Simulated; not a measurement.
# WAu: one candidate of a structure search, part 2 of 2

Where does this trial cell of WAu go when cell and atoms are let free?

DFT PBE, scalar-relativistic, plane waves, PAW.

**4. Final relaxation**

The end of the coarse run is made exact in the group found at a tolerance of 0.06 Å and reduced to its primitive cell.

File input.yaml:

```yaml
crystal:
  lattice:
    - [0.0, 2.9087199813, 2.9087199813]
    - [2.9087199813, 0.0, 2.9087199813]
    - [2.9087199813, 2.9087199813, 0.0]
  atoms:
    - { symbol: W, position: [0.0, 0.0, 0.0] }
    - { symbol: Au, position: [0.25, 0.25, 0.25] }
basis:
  ecutwfc: 420
kpoints:
  mp_grid: { grid: [16, 16, 16] }
hamiltonian:
  xc: pbe
scf:
  occupations: { method: gaussian, width: 0.1 }
output:
  forces: true
  stress: true
  eigenvalues: true
  write_density: true
  write_potential: true
  elf: true
  volumetric_format: npy
relax:
  adjacent_minimum: "off"
  f_tol: 0.01
  max_steps: 80
  cell: { stress_tol: 0.05 }
```

Run with:

```bash
$ dft run input.yaml --threads 1 --pin off --max-ram 2048MiB --backend cpu --events-out ev --progress --plain --runs-dir out
```

Standard output:

```text
Warning: RAYON_NUM_THREADS=1 ignored (pool sized by the plan → 1); use --threads N
Engine: dft, aarch64-unknown-linux-gnu
Pseudopotentials: kind: paw
Pseudopotential: W, paw, valence charge 14, recommended cutoff 420 eV (normal), W.paw
Pseudopotential: Au, paw, valence charge 19, recommended cutoff 420 eV (normal), Au.paw
Functional definition: PBE
  parameter kappa = 0.804
  parameter beta = 0.06672455060314922
  exchange = pbe_x(kappa = kappa, mu = beta*pi^2/3)
  correlation = pbe_c(beta = beta)
Crystal: 2 atoms, lattice volume = 49.219 Å³
Basis set: ecut = 420 eV, 941 PW (Γ), exchange–correlation on 60×60×60 points (8 copies of the dense FFT grid, shifted against one another)
Bands: 21, of which v1, the nominal top of the filled ones, is band 17 counted from 1 (16 counted from 0)
Symmetry: 24 space group operations
Space group: F-43m (ITA 216), of the structure as read, at distance tolerance 3.7e-5 Å
k-points: 145 of 4096 (time reversal used)
Non-local potential: W, projectors of the file, l = 0: 3, l = 1: 2, l = 2: 2, l = 3: 1
Non-local potential: Au, projectors of the file, l = 0: 3, l = 1: 2, l = 2: 2, l = 3: 1
PAW form: soft (Blöchl's): semilocal exchange-correlation on the pseudo side does not see the compensation charge
PAW one-centre angular grid: W, 590 points (default); XC on 64 Gauss nodes
PAW one-centre angular grid: Au, 590 points (default); XC on 64 Gauss nodes
Initial density: superposition of atomic densities (neutral atoms: chi_scale 0, normalization atom), corrected by the library's trained network
Initial wavefunctions: pseudopotential atomic-orbital guess
Functional: x = pbe(κ = 0.804, μ = 0.2195149727645171), c = pbe(β = 0.06672455060314922)
SCF iter   1: F=—  HF=-23530.311054 eV  |F-HF|=—  |Δ(HF+E_count)|=         —  Δρ=6.79e-3  dr2=1.96e-2  ethr=1.77e-3  ⟨swp⟩=5.7  Hψ=12960  notcnv=0
preconditioner: auto → Kerker (q_TF=auto, 2.552 Å⁻¹)  [metal: Δε(μ)=0.019 eV  Ē_g=6.838 eV  σ=0.100 eV  W_gap=0.10  n_scr=14 (ndim 8)  ℏωp=21.8 eV  f_vac=0.009  D(μ)=1.94/eV (n_scr^D=14)]
SCF iter   2: F=—  HF=-23530.310224 eV  |F-HF|=—  |Δ(HF+E_count)|=   8.30e-4  Δρ=3.53e-3  dr2=3.77e-3  ethr=5.95e-5  ⟨swp⟩=2.2  Hψ=5336  notcnv=0
SCF iter   3: F=—  HF=-23530.309947 eV  |F-HF|=—  |Δ(HF+E_count)|=   2.76e-4  Δρ=1.15e-3  dr2=5.06e-4  ethr=1.14e-5  ⟨swp⟩=2.6  Hψ=4066  notcnv=0
SCF iter   4: F=—  HF=-23530.309968 eV  |F-HF|=—  |Δ(HF+E_count)|=   2.02e-5  Δρ=2.93e-4  dr2=7.23e-5  ethr=1.53e-6  ⟨swp⟩=2.0  Hψ=3591  notcnv=0
SCF iter   5: F=—  HF=-23530.309976 eV  |F-HF|=—  |Δ(HF+E_count)|=   8.75e-6  Δρ=1.26e-4  dr2=1.07e-5  ethr=2.19e-7  ⟨swp⟩=2.2  Hψ=4013  notcnv=0
SCF iter   6: F=—  HF=-23530.309979 eV  |F-HF|=—  |Δ(HF+E_count)|=   2.87e-6  Δρ=4.39e-5  dr2=1.13e-6  ethr=3.24e-8  ⟨swp⟩=2.1  Hψ=4324  notcnv=0
SCF iter   7: F=-23530.309979 eV  HF=-23530.309979 eV  |F-HF|=1.34e-8  |Δ(HF+E_count)|=   2.31e-7  Δρ=8.05e-6  dr2=4.46e-8  ethr=3.03e-10  ⟨swp⟩=7.9  Hψ=19810  notcnv=0
SCF 1 converged in 7 iterations: F = -23530.309979 eV  dr2 = 4.46e-8
relax step   1: F+E_penalty+E_count = -23530.30997941 eV  Δ(F+E_penalty+E_count) = +0.000e0 eV  max|allowed force component| = 1.758e-16 eV/Å  Δτ_max = 0.0000 Å  P = +0.063 GPa  Ω = 49.219 Å³  (7 SCF iters, dr2 threshold 1.00e-7 eV, accepted)
Crystal: 2 atoms, lattice volume = 49.268 Å³
Initial density: handed on by an earlier stage of this run
Initial wavefunctions: those handed on with the density
iter 1 solved again at ethr=6.61e-8 eV; its pass at ethr=3.10e-3 eV (dr2=2.18e-5 eV) is discarded
SCF iter   1: F=—  HF=-23530.309971 eV  |F-HF|=—  |Δ(HF+E_count)|=         —  Δρ=1.70e-4  dr2=2.67e-5  ethr=6.61e-8  ⟨swp⟩=2.5  Hψ=14649  notcnv=0
preconditioner: auto → Kerker (q_TF=auto, 2.552 Å⁻¹)  [metal: Δε(μ)=0.009 eV  Ē_g=6.859 eV  σ=0.100 eV  W_gap=0.05  n_scr=14 (ndim 8)  ℏωp=21.8 eV  f_vac=0.004  D(μ)=1.91/eV (n_scr^D=14)]
SCF iter   2: F=—  HF=-23530.309969 eV  |F-HF|=—  |Δ(HF+E_count)|=   2.27e-6  Δρ=4.84e-5  dr2=6.09e-7  ethr=6.61e-8  ⟨swp⟩=2.0  Hψ=3952  notcnv=0
SCF iter   3: F=—  HF=-23530.309965 eV  |F-HF|=—  |Δ(HF+E_count)|=   3.54e-6  Δρ=2.48e-5  dr2=1.77e-7  ethr=1.85e-9  ⟨swp⟩=2.2  Hψ=4566  notcnv=0
SCF iter   4: F=—  HF=-23530.309965 eV  |F-HF|=—  |Δ(HF+E_count)|=   6.10e-9  Δρ=4.66e-6  dr2=1.10e-8  ethr=5.35e-10  ⟨swp⟩=2.6  Hψ=5170  notcnv=0
SCF iter   5: F=-23530.309965 eV  HF=-23530.309965 eV  |F-HF|=1.11e-9  |Δ(HF+E_count)|=   1.28e-9  Δρ=1.80e-6  dr2=2.72e-9  ethr=3.04e-11  ⟨swp⟩=7.4  Hψ=15749  notcnv=0
SCF 2 converged in 5 iterations: F = -23530.309965 eV  dr2 = 2.72e-9
relax step   2: F+E_penalty+E_count = -23530.30996536 eV  Δ(F+E_penalty+E_count) = +1.405e-5 eV  max|allowed force component| = 1.249e-16 eV/Å  Δτ_max = 0.0000 Å  P = -0.061 GPa  Ω = 49.268 Å³  energy of the carried Pulay correction = -1.435e-5 eV  (5 SCF iters, dr2 threshold 1.00e-8 eV, accepted)
Crystal: 2 atoms, lattice volume = 49.244 Å³
iter 1 solved again at ethr=1.56e-8 eV; its pass at ethr=3.10e-3 eV (dr2=5.16e-6 eV) is discarded
SCF iter   1: F=—  HF=-23530.309980 eV  |F-HF|=—  |Δ(HF+E_count)|=         —  Δρ=8.32e-5  dr2=6.34e-6  ethr=1.56e-8  ⟨swp⟩=2.4  Hψ=14695  notcnv=0
preconditioner: auto → Kerker (q_TF=auto, 2.552 Å⁻¹)  [metal: Δε(μ)=0.008 eV  Ē_g=6.859 eV  σ=0.100 eV  W_gap=0.05  n_scr=14 (ndim 8)  ℏωp=21.8 eV  f_vac=0.004  D(μ)=1.91/eV (n_scr^D=14)]
SCF iter   2: F=—  HF=-23530.309977 eV  |F-HF|=—  |Δ(HF+E_count)|=   2.94e-6  Δρ=2.40e-5  dr2=1.42e-7  ethr=1.56e-8  ⟨swp⟩=2.0  Hψ=3958  notcnv=0
SCF iter   3: F=—  HF=-23530.309977 eV  |F-HF|=—  |Δ(HF+E_count)|=   1.90e-8  Δρ=1.23e-5  dr2=3.90e-8  ethr=2.83e-11  ⟨swp⟩=8.0  Hψ=17567  notcnv=0
SCF iter   4: F=-23530.309977 eV  HF=-23530.309977 eV  |F-HF|=4.11e-10  |Δ(HF+E_count)|=  2.76e-10  Δρ=2.12e-6  dr2=1.53e-9  ethr=2.83e-11  ⟨swp⟩=6.2  Hψ=17842  notcnv=0
SCF 3 converged in 4 iterations: F = -23530.309977 eV  dr2 = 1.53e-9
relax step   3: F+E_penalty+E_count = -23530.30997699 eV  Δ(F+E_penalty+E_count) = -1.162e-5 eV  max|allowed force component| = 1.434e-16 eV/Å  Δτ_max = 0.0000 Å  P = -0.000 GPa  Ω = 49.244 Å³  energy of the carried Pulay correction = -7.300e-6 eV  (4 SCF iters, dr2 threshold 9.35e-9 eV, accepted)
Initial wavefunctions: pseudopotential atomic-orbital guess (no wavefunctions were taken with the density)
iter 1 solved again at ethr=2.21e-7 eV; its pass at ethr=3.10e-3 eV (dr2=7.29e-5 eV) is discarded
SCF iter   1: F=—  HF=-23530.309990 eV  |F-HF|=—  |Δ(HF+E_count)|=         —  Δρ=3.07e-6  dr2=2.48e-9  ethr=2.21e-7  ⟨swp⟩=3.0  Hψ=20833  notcnv=0
eigensolver tolerance schedule: the retry pair's looser diagonalisation over-reported the residual by 29364.69 of it (diagonalisation noise at an unbounded share of the residual, at the tolerance the schedule requests for it); recorded, not acted on — ethr = c·dr2/N_el stays at c = 1.0e-1
preconditioner: auto → Kerker (q_TF=auto, 2.552 Å⁻¹)  [metal: Δε(μ)=0.008 eV  Ē_g=6.860 eV  σ=0.100 eV  W_gap=0.05  n_scr=14 (ndim 8)  ℏωp=21.8 eV  f_vac=0.004  D(μ)=1.91/eV (n_scr^D=14)]
SCF iter   2: F=—  HF=-23530.309988 eV  |F-HF|=—  |Δ(HF+E_count)|=   2.50e-6  Δρ=1.30e-6  dr2=3.38e-10  ethr=7.52e-12  ⟨swp⟩=3.6  Hψ=6990  notcnv=0
SCF iter   3: F=—  HF=-23530.309988 eV  |F-HF|=—  |Δ(HF+E_count)|=  1.53e-10  Δρ=6.26e-7  dr2=1.04e-10  ethr=1.02e-12  ⟨swp⟩=2.2  Hψ=4381  notcnv=0
SCF iter   4: F=-23530.309988 eV  HF=-23530.309988 eV  |F-HF|=7.28e-12  |Δ(HF+E_count)|=  5.82e-11  Δρ=1.49e-7  dr2=1.37e-11  ethr=1.00e-12  ⟨swp⟩=5.0  Hψ=13452  notcnv=0
SCF 4 converged in 4 iterations: F = -23530.309988 eV  dr2 = 1.37e-11
relax step   4: F+E_penalty+E_count = -23530.30998751 eV  Δ(F+E_penalty+E_count) = -1.052e-5 eV  max|allowed force component| = 1.411e-16 eV/Å  Δτ_max = 0.0000 Å  P = -0.000 GPa  Ω = 49.244 Å³  stress off target by 2.79e-4 GPa  SCF on the basis re-selected at this cell (its energy is not comparable with the rows above)  (4 SCF iters)
basis re-selected at this cell: Δ(F+E_penalty+E_count) = -1.052e-5 eV, ΔP = -0.000 GPa vs the last step (what re-selecting the basis moved, of the pressure what is left beyond the Pulay correction that the steps carried, after the strain that the cell walked since its last selection, with what the two solves' SCF thresholds leave and, on support functions, any second-order correction that the steps lacked; it is no measure of the basis error at this ecutwfc). This SCF's stress stands 2.79e-4 GPa from its target on what of the cell is left free (relax.cell.stress_tol is 5.00e-2 GPa) and its largest allowed force component is 1.41e-16 eV/Å (relax.f_tol is 1.00e-2 eV/Å): within both
SCF converged after 4 iterations
Free energy (F): -23530.309988 eV
Harris-Foulkes:  -23530.309988 eV  (|F-HF|=7.28e-12)
Internal energy: -23530.300414 eV  (E = F + TS)
E sigma→0 (E₀):  -23530.305201 eV
Entropy (-TS):   -0.009573 eV (-4.787 meV/atom)
Fermi energy:    13.091402 eV
--- Per-component energies (eV) ---
  E_band       = -583.855972
  E_kinetic    = 1047.706382
  E_local      = -3696.011170  (includes V_loc(G=0)·N_el)
  E_nonlocal   = 71.394624
  E_hartree    = 1492.923007
  E_xc         = -491.950928
  E_vxc        = -510.077888  (∫ρ·V_xc dr)
  E_paw        = -18266.359274  (= ΣΔE_a)
  E_vpaw       = -482.715401  (= ΣTr[D̂ρ^β])
  E_aug_tail   = 0.001350  (compensation charges beyond the density's cutoff)
  E_ewald      = -3688.004406
  E_smearing   = -0.009573  (= −TS)
  E_closure    = 0.000000  (closes the sum)
  Σ components = -23530.309988   (vs F -23530.309988, Δ=0.00e0)
--- Forces (eV/Å), atoms counted from 1 ---
  atom   1  W      0.00000000    -0.00000000    -0.00000000
  atom   2  Au     0.00000000     0.00000000     0.00000000
  max |Σ_I F_I| component: 8.79e-17 eV/Å
--- Stress (GPa, compression-positive) ---
       -0.000279      -0.000000      -0.000000
       -0.000000      -0.000279      -0.000000
       -0.000000      -0.000000      -0.000279
  P = ⅓ Tr σ = -0.0003 GPa (-0.003 kbar)
--- Band table (eV; the first three rows and the last of 145) ---
  k-point 0: bands = ["-93.9139", "-61.1727", "-45.2856", "-45.2856", "-45.2856", "-25.4034", "-25.4034", "-25.4034", "5.5573", "7.3619", "7.3619", "7.4607", "7.4607", "7.4607", "12.3409", "12.3409", "12.3409", "14.6017", "14.6017", "21.4526", "24.1173"]
  k-point 1: bands = ["-93.9139", "-61.1728", "-45.2856", "-45.2856", "-45.2855", "-25.4039", "-25.4033", "-25.4033", "5.6165", "7.3169", "7.3169", "7.4542", "7.5126", "7.5126", "12.2773", "12.3554", "12.3554", "14.5896", "14.5896", "21.5066", "23.0977"]
  k-point 2: bands = ["-93.9139", "-61.1728", "-45.2857", "-45.2857", "-45.2853", "-25.4054", "-25.4031", "-25.4031", "5.7886", "7.2597", "7.2597", "7.4387", "7.5884", "7.5884", "12.1051", "12.3982", "12.3982", "14.5570", "14.5570", "21.2567", "22.1469"]
  k-point 144: bands = ["-93.9139", "-61.1735", "-45.2876", "-45.2872", "-45.2817", "-25.4180", "-25.4055", "-25.4004", "6.9135", "6.9731", "7.2078", "7.8525", "7.8651", "9.0252", "11.6260", "11.9884", "14.0536", "14.6370", "14.9666", "15.3903", "15.6233"]
--- Relaxed structure (3 steps of the walk, 3 accepted, 1 SCFs on fresh bases) ---
  F+E_penalty+E_count = -23530.30998751 eV   max|allowed force component| = 1.411e-16 eV/Å   (the final SCF, on the basis selected at the relaxed cell)
  cell:  # Å, volume = 49.2441 Å³
    - [3.2992533912998945e-33, 2.909207220377793, 2.909207220377793]
    - [2.909207220377793, 5.6431245264318665e-33, 2.909207220377793]
    - [2.909207220377793, 2.909207220377793, 7.235428286711739e-33]
  atoms:
    - { symbol: W, position: [-5.241805842806246e-34, 6.6764053366269035e-34, 9.655958131485191e-34] }
    - { symbol: Au, position: [0.25, 0.25, 0.25] }
```

Run time: 99 s. Hardware: 1 thread of Arm Neoverse N1, shared host; peak memory 0.45 GiB.

Relaxation path:

| step | energy from step 1 (eV/cell) | largest force component (eV/Å) | pressure (GPa) | volume (Å³) |
| --- | --- | --- | --- | --- |
| 1 | 0.0000 | 0.0000 | 0.06 | 49.22 |
| 2 | 0.0000 | 0.0000 | -0.06 | 49.27 |
| 3 | 0.0000 | 0.0000 | 0.00 | 49.24 |
| 4 | 0.0000 | 0.0000 | 0.00 | 49.24 |

Step 1 is the start. Step 4 repeats the geometry before it on a plane-wave basis chosen anew for that cell, so its energy need not be comparable with the rows above.

Lengths and angles in the start's conventional setting:

|  | before | after | change |
| --- | --- | --- | --- |
| a (Å) | 5.817 | 5.818 | 0.0 % |
| b (Å) | 5.817 | 5.818 | 0.0 % |
| c (Å) | 5.817 | 5.818 | 0.0 % |
| volume (Å³/atom) | 24.61 | 24.62 | +0.1 % |
| shortest distance (Å) | 2.519 | 2.519 | 0.0 % |
| space group (0.01 Å) | F-43m | F-43m | same |

Forces and stress were held to the start's 24 operations: a distortion of lower symmetry was not tested.

Axes a, b and c in the maps are those of this run's conventional cell (a, b, c = 5.818, 5.818, 5.818 Å).

Density in a lattice plane of the grid's cell (edges 5.82 and 5.82 Å, at 0.000 of the third edge), which holds W.

Ten even steps from '0' (0.03 e/Å³) to '9' (5.03 e/Å³):
```
997310000000000000001379
764100000000000000000146
221000000000000000000012
000000000000000000000000
000000000000000000000000
000000000000000000000000
000000000012221000000000
000000000146764100000000
000000001379997310000000
000000001499799410000000
000000001379997310000000
000000000146764100000000
000000000012221000000000
000000000000000000000000
000000000000000000000000
000000000000000000000000
221000000000000000000012
764100000000000000000146
997310000000000000001379
799410000000000000001499
```
Columns run along the first of these edges and rows up along the second, over one cell in 24 and 20 even steps from the bottom left corner. Atoms in the plane (fractional): W at (0.00, 0.00), W at (0.50, 0.50).

ELF in the same plane.

Ten even steps from ' ' (0.00) to '@' (0.71):
```
==##@@##--::----::....      ....::----::--##@@##
@@@@%%++----====--::..........::--====----++%%@@
**++==----==++==----::::..::::----==++==----==++
::::--==++++++======----::----======++++++==--::
::----==++++++++++==----::----==++++++++++==----
::----======++++++==--::::::--==++++++======----
..::::----==++==----==++**++==----==++==----::::
......::--====----++%%@@@@@@%%++----====--::....
    ....::----::--##@@##==##@@##--::----::....  
      ..::::::::==%%%%--  --%%%%==::::::::..    
    ....::----::--##@@##==##@@##--::----::....  
......::--====----++%%@@@@@@%%++----====--::....
..::::----==++==----==++**++==----==++==----::::
::----======++++++==--::::::--==++++++======----
::----==++++++++++==----::----==++++++++++==----
::::--==++++++======----::----======++++++==--::
**++==----==++==----::::..::::----==++==----==++
@@@@%%++----====--::..........::--====----++%%@@
==##@@##--::----::....      ....::----::--##@@##
  --%%%%==::::::::..          ..::::::::==%%%%--
```
Columns run along the first of these edges and rows up along the second, over one cell in 24 and 20 even steps from the bottom left corner. Atoms in the plane (fractional): W at (0.00, 0.00), W at (0.50, 0.50).

Both are smooth fields of the valence electrons: close to the nuclei they are not physical.

**5. Variant: xc lda, ecutwfc left out**

File input.yaml:

```yaml
crystal:
  lattice:
    - [0.0, 2.9092072204, 2.9092072204]
    - [2.9092072204, 0.0, 2.9092072204]
    - [2.9092072204, 2.9092072204, 0.0]
  atoms:
    - { symbol: W, position: [0.0, 0.0, 0.0] }
    - { symbol: Au, position: [0.25, 0.25, 0.25] }
kpoints:
  mp_grid: { grid: [16, 16, 16] }
hamiltonian:
  xc: lda
scf:
  occupations: { method: gaussian, width: 0.1 }
output:
  forces: true
  eigenvalues: true
  stress: true
```

Run with:

```bash
$ dft run input.yaml --threads 1 --pin off --max-ram 2048MiB --backend cpu --events-out ev --progress --plain --runs-dir out
```

Standard output (excerpt; [...] marks lines left out):

```text
Warning: RAYON_NUM_THREADS=1 ignored (pool sized by the plan → 1); use --threads N
[...]
[... 3 set-up lines as earlier in the session ...]
Functional definition: SPW92
[...]
Crystal: 2 atoms, lattice volume = 49.244 Å³
Basis set: ecut = 420 eV, 941 PW (Γ)
Bands: 21, of which v1, the nominal top of the filled ones, is band 17 counted from 1 (16 counted from 0)
[... 2 set-up lines as earlier in the session ...]
k-points: 145 of 4096 (time reversal used)
[...]
SCF iter   1: F=—  HF=-22990.730932 eV  |F-HF|=—  |Δ(HF+E_count)|=         —  Δρ=8.94e-3  dr2=4.19e-2  ethr=1.77e-3  ⟨swp⟩=5.7  Hψ=12998  notcnv=0
[...]
SCF iter   7: F=-22990.723942 eV  HF=-22990.723942 eV  |F-HF|=4.59e-9  |Δ(HF+E_count)|=   2.60e-8  Δρ=5.94e-6  dr2=2.69e-8  ethr=3.03e-10  ⟨swp⟩=6.4  Hψ=12262  notcnv=0
[...]
SCF converged after 7 iterations
Free energy (F): -22990.723942 eV
[...]
E sigma→0 (E₀):  -22990.719135 eV
Entropy (-TS):   -0.009614 eV (-4.807 meV/atom)
Fermi energy:    12.720671 eV
[...]
--- Forces (eV/Å), atoms counted from 1 ---
  atom   1  W      0.00000000     0.00000000    -0.00000000
  atom   2  Au    -0.00000000     0.00000000     0.00000000
[...]
--- Stress (GPa, compression-positive) ---
       -7.631074      -0.000000      -0.000000
       -0.000000      -7.631074       0.000000
       -0.000000       0.000000      -7.631074
  P = ⅓ Tr σ = -7.6311 GPa (-76.311 kbar)
--- Band table (eV; the first three rows and the last of 145) ---
  k-point 0: bands = ["-94.3908", "-61.5363", "-45.6493", "-45.6493", "-45.6493", "-25.7302", "-25.7302", "-25.7302", "5.1698", "7.0259", "7.0259", "7.1218", "7.1218", "7.1218", "11.9641", "11.9641", "11.9641", "14.2302", "14.2302", "21.0765", "23.7187"]
[...]
```

Run time: 19 s. Hardware: 1 thread of Arm Neoverse N1, shared host; peak memory 0.42 GiB.

```
    run     ending   energy change  pressure (GPa)  gap (eV)  force (eV/Å)  cycles  time
 step 4  converged               -             0.0      0.00          0.00       -  99 s
variant  converged  not comparable            -7.6      0.00          0.00       7  19 s
```

After a change of functional the difference of the totals has no physical meaning; the pressure goes from 0.0 to -7.6 GPa. At this fixed cell a lower pressure means that this functional prefers a smaller volume than the reference.

**6. What came out**

The summary covers parts 1 to 2. Changes of volume or cell count from the first structure of part 1.

| quantity | value |
| --- | --- |
| symmetry at the end (tolerance 0.05 Å) | space group F-43m (No. 216) |
| conventional cell | a = 5.818 Å, b = 5.818 Å, c = 5.818 Å, α = 90.00°, β = 90.00°, γ = 90.00° |
| volume | 24.62 Å³/atom |
| energy over the elements | +1.92 eV/atom |
| gap on the mesh | none (metal) |

In words: The space group F-43m (No. 216) is kept, and the volume per atom grows by 18.7 % from the first guess. With a positive formation energy it can't be a ground state. No finished test with a distortion of lower symmetry is shown, so the end may be a saddle point. The runs treat Au, W without spin-orbit coupling.
